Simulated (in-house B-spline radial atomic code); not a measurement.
# Sg³²⁺: excited configurations

How much energy does it take to promote electrons of Sg³²⁺ to other shells? Each configuration is solved by itself and compared with the reference.

Method: Dirac-Hartree-Fock, average of configuration, Fermi nucleus, basis-set limit. Code: in-house B-spline radial atomic code version 1.

## 1. What is computed

* element: seaborgium (Z = 106)
* charge: +32
* electrons: 74
* configuration: [Xe] 4f14 5d6
* Hamiltonian: Dirac-Coulomb
* nucleus: Fermi, rms radius 5.967 fm

The outer shells:

[Xe] 4f14 5d6
```
[Xe] core
4f [↑↓][↑↓][↑↓][↑↓][↑↓][↑↓][↑↓]
5d [↑↓][↑ ][↑ ][↑ ][↑ ]
```

The boxes draw the filling by Hund's rule, which heavy ions in jj coupling don't follow; these runs average over all states of the configuration.

Settings, as recorded:

```ini
Z = 106
electrons = 74.0
configuration = [Xe] 4f14 5d6
hamiltonian = dirac
method = hf
spin_polarised = False
nucleus = fermi
rms_radius = 5.966643181944908
mass_number = 269
atomic_mass = 269.128495
speed_of_light = 137.035999084
```

The reference is known from an earlier run: -40282.235922 hartree in all. Up to eight levels, counted from the top:

| orbital | occupation | energy (eV) | <r> (bohr) |
| --- | --- | --- | --- |
| 4d5/2 | 6 | -2203.44 | 0.2894 |
| 4f5/2 | 6 | -1746.25 | 0.2686 |
| 4f7/2 | 8 | -1719.18 | 0.2736 |
| 5s1/2 | 2 | -1493.68 | 0.4892 |
| 5p1/2 | 2 | -1389.07 | 0.4961 |
| 5p3/2 | 4 | -1219.86 | 0.5579 |
| 5d3/2 | 2.4 | -1065.22 | 0.5763 |
| 5d5/2 | 3.6 | -1037.33 | 0.5933 |

## 2. [Xe] 4f13 5d6 7f1

Settings: those of step 1 with these lines changed.

```diff
@@ -2,3 +2,3 @@
 electrons = 74.0
-configuration = [Xe] 4f14 5d6
+configuration = [Xe] 4f13 5d6 7f1
 hamiltonian = dirac
```

Main fields of the result record, rounded:

```text
status: converged
scf [iteration, energy, orbital gradient]:
  - [1, -40027.307417, 7.18]
  - [2, -40206.942641, 2.58]
  - [3, -40229.9461669, 0.819]
  - [4, -40232.5331506, 0.264]
  - [5, -40232.8019161, 0.0936]
  - [6, -40232.8423325, 0.0028]
  - [7, -40232.8423444, 0.000225]
  - [8, -40232.8423445, 9.22e-06]
  - [9, -40232.8423445, 1.72e-07]
energy [hartree]: {"total": -40232.8423445, "kinetic": 54384.5035391, "nuclear": -105793.962032, "coulomb": 11737.0507338, "exact_exchange": -560.43458541}
breit [hartree]: {"gaunt": 71.20276, "retardation": -7.316031, "frequency_dependence": -1.991336}
qed [hartree]: {"self_energy": 65.09696, "uehling": -20.79117, "wichmann_kroll": 1.267921}
recoil [hartree]: 0.04269839
total_with_corrections [hartree]: -40125.330552
orbitals [hartree, bohr; first row names the columns]:
  - ["name", "occ", "eps", "<r>"]
  - ["1s1/2", 2.0, -6141.6879, 0.010878]
  - ["2s1/2", 2.0, -1253.8069, 0.044691]
  - ["2p1/2", 2.0, -1216.3298, 0.03529]
  - ["2p3/2", 4.0, -923.21518, 0.047592]
  - ["3s1/2", 2.0, -361.84495, 0.11741]
  - ["3p1/2", 2.0, -344.46365, 0.10925]
  - ["3p3/2", 4.0, -273.78179, 0.131]
  - ["3d3/2", 4.0, -247.23685, 0.11216]
  - ["3d5/2", 6.0, -234.43206, 0.11826]
  - ["4s1/2", 2.0, -127.67688, 0.25096]
  - ["4p1/2", 2.0, -119.40765, 0.24708]
  - ["4p3/2", 4.0, -99.140646, 0.28542]
  - ["4d3/2", 4.0, -86.289311, 0.27737]
  - ["4d5/2", 6.0, -82.779936, 0.28795]
  - ["5s1/2", 2.0, -56.120346, 0.48543]
  - ["5p1/2", 2.0, -52.25644, 0.49182]
  - ["5p3/2", 4.0, -45.894276, 0.55253]
  - ["4f5/2", 5.5714, -66.141805, 0.26657]
  - ["4f7/2", 7.4286, -65.132278, 0.27145]
  - ["5d3/2", 2.4, -40.176484, 0.56942]
  - ["5d5/2", 3.6, -39.119556, 0.58604]
  - ["7f5/2", 0.42857, -13.975899, 1.6028]
  - ["7f7/2", 0.57143, -13.904063, 1.6118]
sum_r [bohr^k]: {"-1": 998.5646, "1": 20.23322, "2": 10.58416}
energy_minus_base [hartree]: 49.3935771
energy_minus_base_with_corrections [hartree]: 49.3867489
```

Run time: 0.83 s. Hardware: 1 thread, shared host.

energy_minus_base is the energy less that of the reference run.

## 3. [Xe] 4f13 5d6 9f1

Settings: those of step 2 with these lines changed.

```diff
@@ -2,3 +2,3 @@
 electrons = 74.0
-configuration = [Xe] 4f13 5d6 7f1
+configuration = [Xe] 4f13 5d6 9f1
 hamiltonian = dirac
```

Main fields:

```text
status: converged
scf [iteration, energy, orbital gradient]:
  - [1, -40020.5096569, 7.19]
  - [2, -40201.3654106, 2.58]
  - [3, -40224.0061177, 0.823]
  - [4, -40226.568247, 0.267]
  - [5, -40226.839242, 0.0932]
  - [6, -40226.878699, 0.00278]
  - [7, -40226.8787107, 0.000232]
  - [8, -40226.8787108, 9.76e-06]
  - [9, -40226.8787108, 1.91e-07]
energy [hartree]: {"total": -40226.8787108, "kinetic": 54378.6924853, "nuclear": -105758.773449, "coulomb": 11713.5614285, "exact_exchange": -560.359175917}
breit [hartree]: {"gaunt": 71.20185, "retardation": -7.315758, "frequency_dependence": -1.991411}
qed [hartree]: {"self_energy": 65.09746, "uehling": -20.79129, "wichmann_kroll": 1.267928}
recoil [hartree]: 0.04269297
total_with_corrections [hartree]: -40119.3672287
orbitals [hartree, bohr; first row names the columns]:
  - ["name", "occ", "eps", "<r>"]
  - ["1s1/2", 2.0, -6142.0213, 0.010878]
  - ["2s1/2", 2.0, -1254.1435, 0.044691]
  - ["2p1/2", 2.0, -1216.6657, 0.03529]
  - ["2p3/2", 4.0, -923.55205, 0.047592]
  - ["3s1/2", 2.0, -362.1813, 0.11741]
  - ["3p1/2", 2.0, -344.80019, 0.10925]
  - ["3p3/2", 4.0, -274.11664, 0.131]
  - ["3d3/2", 4.0, -247.57276, 0.11216]
  - ["3d5/2", 6.0, -234.76767, 0.11826]
  - ["4s1/2", 2.0, -127.99977, 0.25095]
  - ["4p1/2", 2.0, -119.73081, 0.24706]
  - ["4p3/2", 4.0, -99.459664, 0.28539]
  - ["4d3/2", 4.0, -86.609073, 0.27733]
  - ["4d5/2", 6.0, -83.098629, 0.28791]
  - ["5s1/2", 2.0, -56.418707, 0.48528]
  - ["5p1/2", 2.0, -52.553813, 0.49165]
  - ["5p3/2", 4.0, -46.185593, 0.55228]
  - ["4f5/2", 5.5714, -66.462613, 0.26652]
  - ["4f7/2", 7.4286, -65.452583, 0.27139]
  - ["5d3/2", 2.4, -40.46579, 0.56909]
  - ["5d5/2", 3.6, -39.407269, 0.58567]
  - ["9f5/2", 0.42857, -7.9878217, 2.9268]
  - ["9f7/2", 0.57143, -7.9573158, 2.9385]
sum_r [bohr^k]: {"-1": 998.2327, "1": 21.55364, "2": 17.32346}
energy_minus_base [hartree]: 55.3572107
energy_minus_base_with_corrections [hartree]: 55.3500722
```

Run time: 0.88 s. Hardware: 1 thread, shared host.

## 4. [Kr] 4d10 4f14 5s2 5p5 5d6 9p1

Settings: those of step 3 with these lines changed.

```diff
@@ -2,3 +2,3 @@
 electrons = 74.0
-configuration = [Xe] 4f13 5d6 9f1
+configuration = [Kr] 4d10 4f14 5s2 5p5 5d6 9p1
 hamiltonian = dirac
```

Main fields:

```text
status: converged
scf [iteration, energy, orbital gradient]:
  - [1, -40038.2127537, 7.83]
  - [2, -40217.8277921, 2.86]
  - [3, -40241.9802844, 0.938]
  - [4, -40244.6233328, 0.301]
  - [5, -40244.889385, 0.105]
  - [6, -40244.930993, 0.00274]
  - [7, -40244.9310071, 0.00019]
  - [8, -40244.9310072, 1.07e-05]
  - [9, -40244.9310072, 2.92e-07]
energy [hartree]: {"total": -40244.9310072, "kinetic": 54383.6303732, "nuclear": -105847.387013, "coulomb": 11781.5637805, "exact_exchange": -562.738147979}
breit [hartree]: {"gaunt": 71.14362, "retardation": -7.305611, "frequency_dependence": -1.986113}
qed [hartree]: {"self_energy": 65.07382, "uehling": -20.78696, "wichmann_kroll": 1.267621}
recoil [hartree]: 0.04269109
total_with_corrections [hartree]: -40137.4819368
orbitals [hartree, bohr; first row names the columns]:
  - ["name", "occ", "eps", "<r>"]
  - ["1s1/2", 2.0, -6141.1081, 0.010877]
  - ["2s1/2", 2.0, -1253.0309, 0.044687]
  - ["2p1/2", 2.0, -1215.5917, 0.035287]
  - ["2p3/2", 4.0, -922.42039, 0.047588]
  - ["3s1/2", 2.0, -360.91462, 0.11742]
  - ["3p1/2", 2.0, -343.53942, 0.10926]
  - ["3p3/2", 4.0, -272.86551, 0.13104]
  - ["3d3/2", 4.0, -246.33663, 0.11219]
  - ["3d5/2", 6.0, -233.52881, 0.1183]
  - ["4s1/2", 2.0, -127.0291, 0.25147]
  - ["4p1/2", 2.0, -118.7564, 0.24783]
  - ["4p3/2", 4.0, -98.610199, 0.28659]
  - ["4d3/2", 4.0, -85.774923, 0.27831]
  - ["4d5/2", 6.0, -82.295759, 0.28902]
  - ["4f5/2", 6.0, -65.51149, 0.26816]
  - ["4f7/2", 8.0, -64.514454, 0.27312]
  - ["5s1/2", 2.0, -55.883794, 0.48723]
  - ["5p1/2", 1.6667, -52.13521, 0.49377]
  - ["5p3/2", 3.3333, -45.85922, 0.55457]
  - ["5d3/2", 2.4, -40.113924, 0.57274]
  - ["5d5/2", 3.6, -39.068922, 0.58926]
  - ["9p1/2", 0.33333, -9.8982103, 2.4829]
  - ["9p3/2", 0.66667, -9.3864778, 2.6194]
sum_r [bohr^k]: {"-1": 999.0686, "1": 21.01015, "2": 14.88316}
energy_minus_base [hartree]: 37.3049144
energy_minus_base_with_corrections [hartree]: 37.2353641
```

Wall time 1.6 s (1 thread, shared host).

## 5. Configuration [Xe] 4f13 5d6 6d1

Settings: those of step 4 with these lines changed.

```diff
@@ -2,3 +2,3 @@
 electrons = 74.0
-configuration = [Kr] 4d10 4f14 5s2 5p5 5d6 9p1
+configuration = [Xe] 4f13 5d6 6d1
 hamiltonian = dirac
```

Main fields:

```text
status: converged
scf [iteration, energy, orbital gradient]:
  - [1, -40037.0459231, 7.27]
  - [2, -40216.3980456, 2.63]
  - [3, -40239.3224354, 0.834]
  - [4, -40241.8852768, 0.271]
  - [5, -40242.1525886, 0.0941]
  - [6, -40242.1920759, 0.00296]
  - [7, -40242.1920887, 0.000244]
  - [8, -40242.1920889, 8.05e-06]
  - [9, -40242.1920889, 1.5e-07]
energy [hartree]: {"total": -40242.1920889, "kinetic": 54394.1898317, "nuclear": -105840.200992, "coulomb": 11764.4829544, "exact_exchange": -560.663882455}
breit [hartree]: {"gaunt": 71.21557, "retardation": -7.318188, "frequency_dependence": -1.991359}
qed [hartree]: {"self_energy": 65.09668, "uehling": -20.79091, "wichmann_kroll": 1.267905}
recoil [hartree]: 0.04270895
total_with_corrections [hartree]: -40134.6696853
orbitals [hartree, bohr; first row names the columns]:
  - ["name", "occ", "eps", "<r>"]
  - ["1s1/2", 2.0, -6141.2487, 0.010878]
  - ["2s1/2", 2.0, -1253.379, 0.044691]
  - ["2p1/2", 2.0, -1215.898, 0.03529]
  - ["2p3/2", 4.0, -922.78974, 0.047593]
  - ["3s1/2", 2.0, -361.45253, 0.11741]
  - ["3p1/2", 2.0, -344.06815, 0.10926]
  - ["3p3/2", 4.0, -273.39247, 0.13101]
  - ["3d3/2", 4.0, -246.84213, 0.11217]
  - ["3d5/2", 6.0, -234.03949, 0.11827]
  - ["4s1/2", 2.0, -127.30781, 0.25098]
  - ["4p1/2", 2.0, -119.03862, 0.2471]
  - ["4p3/2", 4.0, -98.775392, 0.28546]
  - ["4d3/2", 4.0, -85.925164, 0.2774]
  - ["4d5/2", 6.0, -82.417138, 0.28799]
  - ["5s1/2", 2.0, -55.788754, 0.48563]
  - ["5p1/2", 2.0, -51.92716, 0.49203]
  - ["5p3/2", 4.0, -45.57318, 0.5529]
  - ["4f5/2", 5.5714, -65.773963, 0.26665]
  - ["4f7/2", 7.4286, -64.765009, 0.27153]
  - ["5d3/2", 2.4, -39.860917, 0.5698]
  - ["5d5/2", 3.6, -38.80676, 0.58648]
  - ["6d3/2", 0.4, -23.556685, 0.98721]
  - ["6d5/2", 0.6, -23.106647, 1.0077]
sum_r [bohr^k]: {"-1": 999.0008, "1": 19.6313, "2": 8.794074}
energy_minus_base [hartree]: 40.0438327
energy_minus_base_with_corrections [hartree]: 40.0476156
```

Wall time 0.78 s (1 thread, shared host).

## 6. [Kr] 4d10 4f14 5s2 5p5 5d6 6p1

Settings: those of step 5 with these lines changed.

```diff
@@ -2,3 +2,3 @@
 electrons = 74.0
-configuration = [Xe] 4f13 5d6 6d1
+configuration = [Kr] 4d10 4f14 5s2 5p5 5d6 6p1
 hamiltonian = dirac
```

Main fields:

```text
status: converged
scf [iteration, energy, orbital gradient]:
  - [1, -40056.9203742, 7.89]
  - [2, -40234.5037281, 2.92]
  - [3, -40259.2925311, 0.945]
  - [4, -40261.957672, 0.3]
  - [5, -40262.2181055, 0.107]
  - [6, -40262.2605216, 0.00286]
  - [7, -40262.260536, 0.000192]
  - [8, -40262.2605361, 7.9e-06]
  - [9, -40262.2605361, 1.94e-07]
energy [hartree]: {"total": -40262.2605361, "kinetic": 54403.8708072, "nuclear": -105938.198522, "coulomb": 11835.1935617, "exact_exchange": -563.126383313}
breit [hartree]: {"gaunt": 71.17147, "retardation": -7.309817, "frequency_dependence": -1.987367}
qed [hartree]: {"self_energy": 65.07772, "uehling": -20.78749, "wichmann_kroll": 1.267668}
recoil [hartree]: 0.04269816
total_with_corrections [hartree]: -40154.7856515
orbitals [hartree, bohr; first row names the columns]:
  - ["name", "occ", "eps", "<r>"]
  - ["1s1/2", 2.0, -6140.2659, 0.010877]
  - ["2s1/2", 2.0, -1252.2294, 0.044688]
  - ["2p1/2", 2.0, -1214.7839, 0.035287]
  - ["2p3/2", 4.0, -921.6228, 0.047588]
  - ["3s1/2", 2.0, -360.14984, 0.11742]
  - ["3p1/2", 2.0, -342.77329, 0.10927]
  - ["3p3/2", 4.0, -272.10588, 0.13105]
  - ["3d3/2", 4.0, -245.56881, 0.1122]
  - ["3d5/2", 6.0, -232.76302, 0.1183]
  - ["4s1/2", 2.0, -126.30288, 0.25151]
  - ["4p1/2", 2.0, -118.03054, 0.24786]
  - ["4p3/2", 4.0, -97.893805, 0.28666]
  - ["4d3/2", 4.0, -85.052624, 0.27841]
  - ["4d5/2", 6.0, -81.576043, 0.28913]
  - ["4f5/2", 6.0, -64.785889, 0.26831]
  - ["4f7/2", 8.0, -63.789897, 0.27328]
  - ["5s1/2", 2.0, -55.230653, 0.4876]
  - ["5p1/2", 1.6667, -51.485819, 0.49417]
  - ["5p3/2", 3.3333, -45.228305, 0.55539]
  - ["5d3/2", 2.4, -39.483469, 0.57418]
  - ["5d5/2", 3.6, -38.442549, 0.59076]
  - ["6p1/2", 0.33333, -28.565754, 0.857]
  - ["6p3/2", 0.66667, -26.054784, 0.94194]
sum_r [bohr^k]: {"-1": 999.9253, "1": 19.36659, "2": 8.455841}
energy_minus_base [hartree]: 19.9753855
energy_minus_base_with_corrections [hartree]: 19.9316494
```

Wall time 0.82 s (1 thread, shared host).

Radial density 4πr²n(r) and radial functions P(r) = rR(r):

| r (bohr) | 4πr²n | 5p3/2 | 5d5/2 | 6p3/2 |
| --- | --- | --- | --- | --- |
| 0.00122 | 64.02 | 0.0087 | 0.0001 | 0.0056 |
| 0.00186 | 96.24 | 0.0183 | 0.0002 | 0.0117 |
| 0.00281 | 133.5 | 0.0372 | 0.0007 | 0.0237 |
| 0.00426 | 167.3 | 0.0738 | 0.0022 | 0.0471 |
| 0.00646 | 182.0 | 0.1406 | 0.0068 | 0.0897 |
| 0.00979 | 169.3 | 0.2500 | 0.0203 | 0.1594 |
| 0.0148 | 154.6 | 0.3972 | 0.0566 | 0.2530 |
| 0.0225 | 181.1 | 0.5237 | 0.1461 | 0.3328 |
| 0.0341 | 212.3 | 0.4607 | 0.3255 | 0.2903 |
| 0.0516 | 180.2 | 0.0201 | 0.5786 | 0.0064 |
| 0.0782 | 195.5 | -0.6127 | 0.6862 | -0.3930 |
| 0.119 | 190.1 | -0.5173 | 0.2063 | -0.3063 |
| 0.180 | 140.8 | 0.6394 | -0.7379 | 0.4376 |
| 0.272 | 145.8 | 0.7964 | -0.7364 | 0.3915 |
| 0.413 | 59.17 | -1.0151 | 0.8275 | -0.7670 |
| 0.625 | 30.30 | -1.5363 | 1.5415 | -0.0715 |
| 0.947 | 4.569 | -0.4400 | 0.5886 | 1.3284 |
| 1.44 | 0.2268 | -0.0213 | 0.0438 | 0.5146 |
| 2.18 | 0.0003858 | -0.0001 | 0.0004 | 0.0229 |
| 3.30 | 1.026e-09 | 0.0000 | 0.0000 | 0.0000 |

Clear maxima of the radial density (full grid of the record): 0.0065, 0.034, 0.096, 0.22 bohr.

X-ray form factor of the spherical density:

| sinθ/λ (1/Å) | f (electrons) |
| --- | --- |
| 0 | 74.000 |
| 0.1 | 73.383 |
| 0.2 | 71.599 |
| 0.3 | 68.838 |
| 0.4 | 65.363 |
| 0.6 | 57.386 |
| 0.8 | 49.488 |
| 1 | 42.586 |
| 1.4 | 32.219 |
| 1.8 | 25.120 |
| 2.5 | 17.363 |
| 4 | 11.202 |
| 6 | 6.606 |

## 7. All configurations in order

| net move | configuration | energy above the reference (eV) | with Breit, QED, recoil (eV) | largest <r> (bohr) |
| --- | --- | --- | --- | --- |
| 5p → 6p | [Kr] 4d10 4f14 5s2 5p5 5d6 6p1 | 543.56 | 542.37 | 0.942 |
| 5p → 9p | [Kr] 4d10 4f14 5s2 5p5 5d6 9p1 | 1015.12 | 1013.23 | 2.62 |
| 4f → 6d | [Xe] 4f13 5d6 6d1 | 1089.65 | 1089.75 | 1.01 |
| 4f → 7f | [Xe] 4f13 5d6 7f1 | 1344.07 | 1343.88 | 1.61 |
| 4f → 9f | [Xe] 4f13 5d6 9f1 | 1506.35 | 1506.15 | 2.94 |

Quantum defects of the promoted electron, δ = n − ζ/√(−2ε) with ζ = 33 and ε its orbital energy in hartree:

| promotion | δ |
| --- | --- |
| 5p → 6p | 1.500 |
| 5p → 9p | 1.452 |
| 4f → 6d | 1.164 |
| 4f → 7f | 0.749 |
| 4f → 9f | 0.735 |

At the bottom stands 5p → 6p (543.56 eV), at the top 4f → 9f (1506.35 eV). 3 of them lie more than 2 % above the ionisation threshold that Koopmans' theorem gives (1037.33 eV), where such states can decay by emitting an electron. Two partly filled shells share a symmetry and can mix in the average, which may lower the energy, for: 5p → 6p; 5p → 9p; 4f → 6d; 4f → 7f; 4f → 9f. These are averages over configurations, without correlation, not spectroscopic levels.
